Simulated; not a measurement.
# C₃H₉FSn: a short trajectory

Aim: follow C₃H₉FSn for 30 steps with a Nosé-Hoover thermostat (500 K) and see how far bonds stretch and how energy moves between motion and potential.

The runs use an electronic-structure code, Gaussian basis; PBE/def2-SVP with D3(BJ) dispersion.

### 1 The geometry

The structure was relaxed beforehand with PBE0-D4 in a triple-zeta def2 set. Sn takes the def2 core potential; no spin-orbit term is included.

SMILES `[CH3][Sn]([CH3])([CH3])[F]`, 14 atoms, charge 0, spin multiplicity 1.

Atoms are counted from 1 here; the program's logs count them from 0.

Bond lengths: C1–Sn2 2.131 Å, C1–H6 1.091 Å, C1–H7 1.090 Å, C1–H8 1.090 Å, Sn2–C3 2.132 Å, Sn2–C4 2.132 Å, Sn2–F5 1.942 Å, C3–H9 1.090 Å, C3–H10 1.091 Å, C3–H11 1.090 Å, C4–H12 1.091 Å, C4–H13 1.090 Å, C4–H14 1.090 Å. Angles: Sn2–C1–H6 110.6°, Sn2–C1–H7 109.6°, Sn2–C1–H8 109.6°, H6–C1–H7 109.0°, H6–C1–H8 109.0°, H7–C1–H8 109.0°, C1–Sn2–C3 114.6°, C1–Sn2–C4 114.6°, C1–Sn2–F5 103.7°, C3–Sn2–C4 114.6°, C3–Sn2–F5 103.7°, C4–Sn2–F5 103.7°, Sn2–C3–H9 109.6°, Sn2–C3–H10 110.6°, Sn2–C3–H11 109.6°, H9–C3–H10 109.0°, H9–C3–H11 109.0°, H10–C3–H11 109.0° and more.

### 2 Dynamics

The input, in.yaml:

```yaml
crystal:
  periodic: [false, false, false]
  atoms:
    - {symbol: C, position_ang: [-1.647861, 1.263236, -0.004220]}
    - {symbol: Sn, position_ang: [0.195070, 0.209029, -0.192655]}
    - {symbol: C, position_ang: [1.300671, 0.024506, 1.620333]}
    - {symbol: C, position_ang: [0.079310, -1.579455, -1.346447]}
    - {symbol: F, position_ang: [1.289811, 1.388074, -1.280733]}
    - {symbol: H, position_ang: [-2.359587, 0.688173, 0.590204]}
    - {symbol: H, position_ang: [-1.472201, 2.222857, 0.482163]}
    - {symbol: H, position_ang: [-2.070926, 1.438451, -0.993485]}
    - {symbol: H, position_ang: [1.431464, 1.008841, 2.070110]}
    - {symbol: H, position_ang: [0.775742, -0.621827, 2.325529]}
    - {symbol: H, position_ang: [2.281049, -0.402620, 1.408830]}
    - {symbol: H, position_ang: [-0.511858, -2.334275, -0.825519]}
    - {symbol: H, position_ang: [1.082883, -1.969471, -1.516913]}
    - {symbol: H, position_ang: [-0.386567, -1.364718, -2.308295]}
basis:
  gaussian: {orbitals: def2-SVP}
hamiltonian: {xc: {name: PBE}, dispersion: d3bj}
md: {timestep: 0.5 fs, n_steps: 30, ensemble: nvt_nose_hoover, temperature: 500, initial_velocities: maxwell_boltzmann, seed: 181}
```

Launch:

```console
$ dft run in.yaml --threads 4 --pin off --events-out ev --progress --plain --max-ram 11315MiB
```

Output, cut to the lines that bear on the results:

```text
Functional definition: PBE
  name "PBE"
  cite "Perdew, Burke & Ernzerhof, Phys. Rev. Lett. 77, 3865 (1996) doi:10.1103/PhysRevLett.77.3865"
  parent pbe
[...]
1435 factors; their error is unknown
[...]
mean field -11794.91683810 eV, -433.4551989183 hartree, gradient 3.1e-5 eV, S^2 0.000000; 0 other end points of the search recorded, 0 dependent functions left out
[...]
reference -11794.91688146 eV, -433.4552005118 hartree; 29, 29 occupied and 98, 98 virtual orbitals, 1435 factors
md step     0: t =     0.00 fs  T =   500.0 K  F+E_penalty+E_count = -11795.18741459 eV  E_kin = 0.775560 eV  conserved = -11794.41185459 eV  (27 SCF iters)
[...]
md step     7: t =     3.50 fs  T =   398.6 K  F+E_penalty+E_count = -11795.02899677 eV  E_kin = 0.618277 eV  conserved = -11794.41081123 eV  (31 SCF iters)
[...]
md step    14: t =     7.00 fs  T =   227.3 K  F+E_penalty+E_count = -11794.76009864 eV  E_kin = 0.352537 eV  conserved = -11794.40800152 eV  (30 SCF iters)
[...]
md step    21: t =    10.50 fs  T =   413.9 K  F+E_penalty+E_count = -11795.05259572 eV  E_kin = 0.641937 eV  conserved = -11794.41200489 eV  (30 SCF iters)
[...]
md step    28: t =    14.00 fs  T =   361.8 K  F+E_penalty+E_count = -11794.96864574 eV  E_kin = 0.561223 eV  conserved = -11794.41015623 eV  (29 SCF iters)
[...]
md step    29: t =    14.50 fs  T =   383.8 K  F+E_penalty+E_count = -11795.00365217 eV  E_kin = 0.595379 eV  conserved = -11794.41124890 eV  (29 SCF iters)
[...]
md step    30: t =    15.00 fs  T =   392.7 K  F+E_penalty+E_count = -11795.01755875 eV  E_kin = 0.609073 eV  conserved = -11794.41172172 eV  (28 SCF iters)
Total energy: -11795.01760263 eV, -433.4589019466 hartree
Atom 0 at    -1.675991     1.281586    -0.038050 Å, force    -0.269607    -0.549960    -0.302385 eV/Å
Atom 1 at     0.197369     0.216533    -0.191276 Å, force     0.277967    -0.115452    -0.673934 eV/Å
Atom 2 at     1.317114    -0.081956     1.698374 Å, force    -0.411949     1.200833     0.061716 eV/Å
Atom 3 at     0.048383    -1.640288    -1.368384 Å, force     0.679562     0.134153     0.975959 eV/Å
Atom 4 at     1.305089     1.466876    -1.322076 Å, force    -0.319556    -0.472744     0.496555 eV/Å
Atom 5 at    -2.281688     0.845247     0.768442 Å, force     0.050479     0.181828     0.604556 eV/Å
Atom 6 at    -1.427703     2.339896     0.111277 Å, force    -0.243118     0.280883     0.120910 eV/Å
Atom 7 at    -2.327103     1.122113    -0.927178 Å, force     0.489760     0.221380    -0.171002 eV/Å
Atom 8 at     1.458995     0.967819     2.118486 Å, force    -0.048664    -0.873395    -0.279169 eV/Å
Atom 9 at     0.701808    -0.661660     2.427169 Å, force     0.236660     0.023804    -0.264382 eV/Å
Atom 10 at     2.311985    -0.530913     1.523064 Å, force    -0.088172    -0.120769    -0.015558 eV/Å
Atom 11 at    -0.167137    -2.423193    -0.628559 Å, force    -0.475568    -0.262808     0.286481 eV/Å
Atom 12 at     1.105190    -1.867954    -1.598047 Å, force     0.017618     0.088458    -0.673435 eV/Å
Atom 13 at    -0.655323    -1.720147    -2.210621 Å, force     0.104588     0.263789    -0.166313 eV/Å
Dipole moment:    -0.344745    -0.390459     0.430071 e Å
```

Run time: 36 s. Hardware: 4 threads of Arm Neoverse V2, shared host.

### 3 The trajectory

One row in 2; energies are counted from the first frame:

| time (fs) | T (K) | potential (meV) | conserved (meV) | C1–H6 (Å) |
| --- | --- | --- | --- | --- |
| 0.0 | 500 | 0.0 | 0.00 | 1.091 |
| 1.0 | 441 | 93.9 | 2.30 | 1.057 |
| 2.0 | 389 | 175.7 | 3.72 | 1.045 |
| 3.0 | 392 | 169.8 | 2.04 | 1.061 |
| 4.0 | 396 | 162.3 | 0.57 | 1.096 |
| 5.0 | 348 | 237.0 | 1.34 | 1.138 |
| 6.0 | 272 | 356.4 | 2.92 | 1.171 |
| 7.0 | 227 | 427.3 | 3.85 | 1.187 |
| 8.0 | 250 | 392.5 | 3.56 | 1.183 |
| 9.0 | 327 | 270.8 | 2.02 | 1.158 |
| 10.0 | 401 | 155.3 | 0.19 | 1.119 |
| 11.0 | 406 | 147.8 | 0.24 | 1.076 |
| 12.0 | 351 | 235.9 | 2.75 | 1.044 |
| 13.0 | 324 | 279.5 | 3.87 | 1.037 |
| 14.0 | 362 | 218.8 | 1.70 | 1.059 |
| 15.0 | 393 | 169.9 | 0.13 | 1.099 |

Positions (Å) and forces (eV/Å) at 15.0 fs:

```xyz
14

C    -1.676    1.282   -0.038   -0.270   -0.550   -0.302
Sn    0.197    0.217   -0.191    0.278   -0.115   -0.674
C     1.317   -0.082    1.698   -0.412    1.201    0.062
C     0.048   -1.640   -1.368    0.680    0.134    0.976
F     1.305    1.467   -1.322   -0.320   -0.473    0.497
H    -2.282    0.845    0.768    0.050    0.182    0.605
H    -1.428    2.340    0.111   -0.243    0.281    0.121
H    -2.327    1.122   -0.927    0.490    0.221   -0.171
H     1.459    0.968    2.118   -0.049   -0.873   -0.279
H     0.702   -0.662    2.427    0.237    0.024   -0.264
H     2.312   -0.531    1.523   -0.088   -0.121   -0.016
H    -0.167   -2.423   -0.629   -0.476   -0.263    0.286
H     1.105   -1.868   -1.598    0.018    0.088   -0.673
H    -0.655   -1.720   -2.211    0.105    0.264   -0.166
```

### 4 What came out

| quantity | value |
| --- | --- |
| length | 30 steps of 0.5 fs |
| temperature, first and last frame | 500, 393 K |
| temperature, second half | mean 346 K, from 230 to 414 K |
| swing of the potential | 427 meV |
| largest change of the conserved energy | 3.87 meV |
| range of C1–H6 | 1.037 to 1.188 Å |

In words: From 500 K at the start the temperature swings between 227 and 500 K: with 14 atoms it has no steady value yet; energy flows between kinetic and potential parts, and any thermostat adds or takes heat. The conserved energy moves by 3.87 meV, 0.9 % of the potential's swing, so the step is short enough for this stretch. C1–H6 swings most, by 0.15 Å; no bond breaks. A run of 15 fs gives no averages.
